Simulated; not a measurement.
# S on Ag (Silver) (100), part 3 of 4

Aim: for Ag (Silver), prepare the clean (100) slab, then compare the adsorption sites of S.

DFT PBE+D3(BJ), scalar-relativistic, plane waves, PAW.

### 5 S put at a bridge (Ag-Ag) site

input.yaml reads:

```yaml
crystal:
  lattice:
    - [5.760625919, 0.0, 0.0]
    - [0.0, 5.760625919, 0.0]
    - [0.0, 0.0, 25.1100664768]
  atoms:
    - { symbol: Ag, position: [0.25, 0.25, 0.3385096574] }
    - { symbol: Ag, position: [0.25, 0.75, 0.3385096574] }
    - { symbol: Ag, position: [0.75, 0.25, 0.3385096574] }
    - { symbol: Ag, position: [0.75, 0.75, 0.3385096574] }
    - { symbol: Ag, position: [0.5, 0.5, 0.4196201087] }
    - { symbol: Ag, position: [0.5, 0.0, 0.4196201087] }
    - { symbol: Ag, position: [0.0, 0.5, 0.4196201087] }
    - { symbol: Ag, position: [0.0, 0.0, 0.4196201087] }
    - { symbol: Ag, position: [0.75, 0.75, 0.501638254] }
    - { symbol: Ag, position: [0.75, 0.25, 0.501638254] }
    - { symbol: Ag, position: [0.25, 0.75, 0.501638254] }
    - { symbol: Ag, position: [0.25, 0.25, 0.501638254] }
    - { symbol: Ag, position: [0.0, 0.0, 0.5828951922] }
    - { symbol: Ag, position: [0.0, 0.5, 0.5828951922] }
    - { symbol: Ag, position: [0.5, 0.0, 0.5828951922] }
    - { symbol: Ag, position: [0.5, 0.5, 0.5828951922] }
    - { symbol: S, position: [0.0, 0.25, 0.6649340033] }
basis:
  ecutwfc: 420
kpoints:
  mp_grid: { grid: [5, 5, 1] }
hamiltonian:
  xc: pbe
  dispersion: d3bj
scf:
  occupations: { method: gaussian, width: 0.1 }
output:
  forces: true
  eigenvalues: true
relax:
  adjacent_minimum: "off"
  f_tol: 0.03
  max_steps: 70
  constraints: [{ sites: [0, 1, 2, 3, 4, 5, 6, 7] }]
efield:
  axis: 3
  dipole_correction: true
```

Command:

```console
$ dft run input.yaml --threads 4 --pin off --max-ram 10240MiB --backend cpu --events-out ev --progress --plain --runs-dir out
```

What it wrote:

```text
Warning: RAYON_NUM_THREADS=4 ignored (pool sized by the plan → 4); use --threads N
Engine: dft, x86_64-unknown-linux-gnu
Pseudopotentials: kind: paw
Pseudopotential: Ag, paw, valence charge 19, recommended cutoff 420 eV (normal), Ag.paw
Pseudopotential: S, paw, valence charge 6, recommended cutoff 420 eV (normal), S.paw
Functional definition: PBE
  parameter kappa = 0.804
  parameter beta = 0.06672455060314922
  exchange = pbe_x(kappa = kappa, mu = beta*pi^2/3)
  correlation = pbe_c(beta = beta)
Crystal: 17 atoms, lattice volume = 833.273 Å³
Basis set: ecut = 420 eV, 16335 PW (Γ), exchange–correlation on 80×80×360 points (8 copies of the dense FFT grid, shifted against one another)
Bands: 186, of which v1, the nominal top of the filled ones, is band 155 counted from 1 (154 counted from 0)
Symmetry: 4 space group operations
Space group: Pmm2 (ITA 25), of the structure as read, at distance tolerance 9.4e-5 Å
k-points: 9 of 25
Non-local potential: Ag, projectors of the file, l = 0: 3, l = 1: 2, l = 2: 2, l = 3: 1
Non-local potential: S, projectors of the file, l = 0: 2, l = 1: 2, l = 2: 2
PAW form: soft (Blöchl's): semilocal exchange-correlation on the pseudo side does not see the compensation charge
PAW one-centre angular grid: Ag, 590 points (default); XC on 64 Gauss nodes
PAW one-centre angular grid: S, 110 points (default); XC on 64 Gauss nodes
Initial density: superposition of atomic densities (neutral atoms: chi_scale 0, normalization atom), corrected by the library's trained network
Initial wavefunctions: pseudopotential atomic-orbital guess
Functional: x = pbe(κ = 0.804, μ = 0.2195149727645171), c = pbe(β = 0.06672455060314922)
SCF iter   1: F=—  HF=-122354.470704 eV  |F-HF|=—  |Δ(HF+E_count)|=         —  Δρ=2.13e-3  dr2=3.28e-1  ethr=1.77e-3  p=-0.330 e·Å  D=-7.16e-2 V/Å  ΔV_dip=1.80 eV  dr2_dipole=1.36e-1  V_vac-E_F(+/−)=5.90/4.10 eV  ⟨swp⟩=7.3  Hψ=6967  notcnv=0  defer=96
efield: sawtooth ramp at fractional position 0.9517 (placed from the atoms, in the widest stretch of the axis that holds none; the zero of the levels goes with the place), width 0.1000; the density the first Hamiltonian is built on has a dipole p = -0.330 e·Å; the dipole correction subtracts the counter field D = -7.16e-2 V/Å, which shifts the + side's vacuum level by +1.80 eV against the − side's; the planar-averaged density in the ramp window peaks in size at 5.8e-6 e/Å³
preconditioner: auto → LDOS  [insulator: Δε(μ)=0.184 eV  Ē_g=9.047 eV  σ=0.100 eV  W_gap=0.62  n_scr=166 (ndim 8)  ℏωp=17.4 eV  f_vac=0.600  D(μ)=5.92/eV (n_scr^D=20)  ε∞_Penn≈4.7  β→1.0]
SCF iter   2: F=—  HF=-122354.485319 eV  |F-HF|=—  |Δ(HF+E_count)|=   1.46e-2  Δρ=1.37e-3  dr2=2.05e-2  ethr=1.06e-4  p=-0.328 e·Å  D=-7.12e-2 V/Å  ΔV_dip=1.79 eV  dr2_dipole=1.15e-3  V_vac-E_F(+/−)=5.97/4.19 eV  ⟨swp⟩=2.3  Hψ=2741  notcnv=0  defer=155
SCF iter   3: F=—  HF=-122354.484271 eV  |F-HF|=—  |Δ(HF+E_count)|=   1.05e-3  Δρ=1.06e-3  dr2=1.53e-2  ethr=6.62e-6  p=-0.327 e·Å  D=-7.10e-2 V/Å  ΔV_dip=1.78 eV  dr2_dipole=3.10e-3  V_vac-E_F(+/−)=5.97/4.19 eV  ⟨swp⟩=2.3  Hψ=2837  notcnv=0  defer=155
SCF iter   4: F=—  HF=-122354.481904 eV  |F-HF|=—  |Δ(HF+E_count)|=   2.37e-3  Δρ=2.18e-4  dr2=1.06e-3  ethr=4.93e-6  p=-0.327 e·Å  D=-7.11e-2 V/Å  ΔV_dip=1.79 eV  dr2_dipole=3.22e-4  V_vac-E_F(+/−)=5.98/4.19 eV  ⟨swp⟩=2.0  Hψ=2482  notcnv=0  defer=155
SCF iter   5: F=—  HF=-122354.481805 eV  |F-HF|=—  |Δ(HF+E_count)|=   9.87e-5  Δρ=9.47e-5  dr2=9.63e-5  ethr=3.43e-7  p=-0.326 e·Å  D=-7.08e-2 V/Å  ΔV_dip=1.78 eV  dr2_dipole=5.59e-6  V_vac-E_F(+/−)=5.97/4.20 eV  ⟨swp⟩=2.6  Hψ=2505  notcnv=0  defer=155
SCF iter   6: F=-122354.481800 eV  HF=-122354.481801 eV  |F-HF|=6.17e-7  |Δ(HF+E_count)|=   4.07e-6  Δρ=2.86e-5  dr2=1.07e-5  ethr=7.26e-9  p=-0.326 e·Å  D=-7.08e-2 V/Å  ΔV_dip=1.78 eV  dr2_dipole=6.97e-7  V_vac-E_F(+/−)=5.97/4.19 eV  ⟨swp⟩=20.4  Hψ=9773  notcnv=0
SCF 1 converged in 6 iterations: F = -122354.481800 eV  dr2 = 1.07e-5
relax step   1: F+E_penalty+E_count = -122354.48180034 eV  Δ(F+E_penalty+E_count) = +0.000e0 eV  max|allowed force component| = 1.591e0 eV/Å  Δτ_max = 0.0000 Å  (6 SCF iters, dr2 threshold 2.25e-5 eV, accepted)
[... 12 lines left out ...]
relax step   2: F+E_penalty+E_count = -122354.69136879 eV  Δ(F+E_penalty+E_count) = -2.096e-1 eV  max|allowed force component| = 3.895e-1 eV/Å  Δτ_max = 0.1947 Å  (6 SCF iters, dr2 threshold 1.00e-4 eV, accepted)
[... 9 lines left out ...]
relax step   3: F+E_penalty+E_count = -122354.70200854 eV  Δ(F+E_penalty+E_count) = -1.064e-2 eV  max|allowed force component| = 4.912e-2 eV/Å  Δτ_max = 0.0875 Å  (6 SCF iters, dr2 threshold 9.48e-6 eV, accepted)
[... 10 lines left out ...]
relax step   4: F+E_penalty+E_count = -122354.70269438 eV  Δ(F+E_penalty+E_count) = -6.858e-4 eV  max|allowed force component| = 1.855e-3 eV/Å  Δτ_max = 0.0148 Å  (7 SCF iters, accepted)
SCF converged after 7 iterations
Free energy (F): -122354.702694 eV
Harris-Foulkes:  -122354.702694 eV  (|F-HF|=3.49e-9)
Internal energy: -122354.672682 eV  (E = F + TS)
E sigma→0 (E₀):  -122354.687688 eV
Entropy (-TS):   -0.030012 eV (-1.765 meV/atom)
Fermi energy:    2.620896 eV
Dipole field:    D = -0.057338 V/Å  (p = -0.264039 e·Å, saw-weighted, corrected)
Work function:   Φ+ = 5.6446 eV   Φ− = 4.2049 eV
Levels:          The Fermi level and band energies are counted from a zero that moves with the ramp; work functions are not
--- Per-component energies (eV) ---
  E_band       = -8203.452050
  E_kinetic    = 8543.074568
  E_local      = -529613.147144  (includes V_loc(G=0)·N_el)
  E_nonlocal   = 1311.988759
  E_hartree    = 261002.725171
  E_xc         = -3049.684363
  E_vxc        = -3838.141354  (∫ρ·V_xc dr)
  E_paw        = -63036.411853  (= ΣΔE_a)
  E_vpaw       = -6596.048801  (= ΣTr[D̂ρ^β])
  E_aug_tail   = 0.005161  (compensation charges beyond the density's cutoff)
  E_efield     = 0.007570  (sawtooth field / dipole correction)
  E_vefield    = -16.648078  (∫n·V_field dr)
  E_ewald      = 202493.988993
  E_disp       = -7.219544  (pairwise vdW)
  E_smearing   = -0.030012  (= −TS)
  E_closure    = 0.000000  (closes the sum)
  Σ components = -122354.702694   (vs F -122354.702694, Δ=0.00e0)
--- Forces (eV/Å), atoms counted from 1 ---
  atom   1  Ag    -0.02264267     0.00000000    -0.01885451
  atom   2  Ag    -0.04566628     0.00000000     0.00330893
  atom   3  Ag     0.02264267     0.00000000    -0.01885451
  atom   4  Ag     0.04566628     0.00000000     0.00330893
  atom   5  Ag     0.00000000     0.03764066    -0.00564433
  atom   6  Ag     0.00000000    -0.03764066    -0.00564433
  atom   7  Ag     0.00000000    -0.01637514     0.02387340
  atom   8  Ag     0.00000000     0.01637514     0.02387340
  atom   9  Ag     0.00171706     0.00000000    -0.00140706
  atom  10  Ag     0.00165991     0.00000000    -0.00087126
  atom  11  Ag    -0.00171706     0.00000000    -0.00140706
  atom  12  Ag    -0.00165991     0.00000000    -0.00087126
  atom  13  Ag     0.00000000    -0.00003081    -0.00060151
  atom  14  Ag     0.00000000     0.00003081    -0.00060151
  atom  15  Ag     0.00000000    -0.00040297    -0.00073695
  atom  16  Ag     0.00000000     0.00040297    -0.00073695
  atom  17  S      0.00000000     0.00000000     0.00185517
  max |Σ_I F_I| component: 1.14e-5 eV/Å
--- Band table (eV; the first three rows and the last of 9) ---
  k-point 0: bands = ["-89.3710", "-89.3642", "-89.3631", "-89.3571", "-89.3253", "-89.3196", "-89.3023", "-89.2964", "-89.1973", "-89.1899", "-89.0951", "-89.0892", "-89.0892", "-89.0832", "-88.9893", "-88.9833", "-52.9082", "-52.9076", "-52.8965", "-52.8943", "-52.8808", "-52.8760", "-52.8731", "-52.8339", "-52.8290", "-52.8230", "-52.8135", "-52.8112", "-52.8107", "-52.8081", "-52.8029", "-52.8022", "-52.7987", "-52.7960", "-52.7816", "-52.7805", "-52.7467", "-52.7444", "-52.7420", "-52.7371", "-52.7363", "-52.6913", "-52.6671", "-52.6629", "-52.6423", "-52.6267", "-52.6267", "-52.6217", "-52.6213", "-52.6030", "-52.5653", "-52.5602", "-52.5593", "-52.5555", "-52.5509", "-52.5420", "-52.5417", "-52.5361", "-52.5356", "-52.4719", "-52.4676", "-52.4656", "-52.4520", "-52.4432", "-9.2770", "-4.6486", "-3.6588", "-3.5920", "-3.5494", "-3.5451", "-3.5077", "-3.5068", "-3.5049", "-3.4933", "-3.4070", "-3.4059", "-3.3311", "-3.1289", "-3.0661", "-3.0001", "-2.9294", "-2.8597", "-2.7922", "-2.7813", "-2.7745", "-2.6390", "-2.6295", "-2.5840", "-2.3088", "-2.2976", "-2.2814", "-2.2650", "-2.2633", "-2.2615", "-2.1877", "-2.1568", "-2.1499", "-2.0327", "-1.9928", "-1.9915", "-1.9630", "-1.9491", "-1.9406", "-1.7661", "-1.6310", "-1.5611", "-1.5444", "-1.4678", "-1.4566", "-1.4563", "-1.4506", "-1.4390", "-1.4078", "-1.3931", "-1.3640", "-1.3222", "-1.2469", "-1.1198", "-1.0051", "-0.8803", "-0.8386", "-0.7783", "-0.7757", "-0.7615", "-0.7359", "-0.7157", "-0.7114", "-0.6578", "-0.6194", "-0.5709", "-0.5468", "-0.5392", "-0.5267", "-0.4932", "-0.4930", "-0.4527", "-0.4426", "-0.4302", "-0.4249", "-0.4158", "-0.3394", "-0.2806", "-0.2655", "-0.1385", "-0.0723", "0.0064", "0.0980", "0.1007", "1.2617", "1.4509", "1.7129", "2.1962", "2.1964", "2.2119", "2.2158", "2.6354", "2.7516", "2.7540", "3.5925", "3.7341", "4.4284", "5.0740", "5.1516", "5.5285", "5.5511", "6.5948", "6.6609", "6.7856", "7.0026", "7.3904", "7.9157", "8.0608", "8.2562", "8.3648", "8.5253", "8.8867", "9.1021", "9.3400", "9.5318", "9.5443", "9.7774", "9.8184", "9.8375", "10.1082", "10.3838", "10.4654"]
[... 3 lines left out ...]
--- Relaxed structure (4 steps of the walk, 4 accepted, 0 SCFs on fresh bases) ---
  F+E_penalty+E_count = -122354.70269438 eV   max|allowed force component| = 1.855e-3 eV/Å
  atoms:
    - { symbol: Ag, position: [0.25, 0.25, 0.3385096574] }
    - { symbol: Ag, position: [0.25, 0.7500000000000001, 0.3385096574] }
    - { symbol: Ag, position: [0.7500000000000001, 0.25, 0.3385096574] }
    - { symbol: Ag, position: [0.7500000000000001, 0.7500000000000001, 0.3385096574] }
    - { symbol: Ag, position: [0.5, 0.5, 0.41962010869999994] }
    - { symbol: Ag, position: [0.5, 0.0, 0.41962010869999994] }
    - { symbol: Ag, position: [0.0, 0.5, 0.41962010869999994] }
    - { symbol: Ag, position: [0.0, 0.0, 0.41962010869999994] }
    - { symbol: Ag, position: [0.7487658025952114, 0.7500000000000001, 0.501412262481861] }
    - { symbol: Ag, position: [0.7490791939183403, 0.25, 0.5010799402909958] }
    - { symbol: Ag, position: [0.25123419740478853, 0.7500000000000001, 0.501412262481861] }
    - { symbol: Ag, position: [0.2509208060816597, 0.25, 0.5010799402909958] }
    - { symbol: Ag, position: [5.01489761217188e-35, -0.011875189985987964, 0.5822999955719225] }
    - { symbol: Ag, position: [3.343265074781253e-35, 0.5118751899859879, 0.5822999955719225] }
    - { symbol: Ag, position: [0.5, -0.00012085785581016655, 0.5840650371348768] }
    - { symbol: Ag, position: [0.5, 0.5001208578558102, 0.5840650371348768] }
    - { symbol: S, position: [0.0, 0.25, 0.6542850170604207] }
```

It took 3.3 min on 4 threads of Intel Xeon at 2.70GHz, shared host; peak memory 3.3 GiB.

Step by step:

```csv
step,energy from step 1 (eV/cell),largest force component (eV/Å)
1,0.0000,1.5909
2,-0.2096,0.3895
3,-0.2202,0.0491
4,-0.2209,0.0019
```

Step 1 is the start.

This gives work function 5.64 eV (top face), 4.20 eV (bottom face); dipole along +c -0.264 e·Å per cell.

(Part 3 of 4 ends here.)
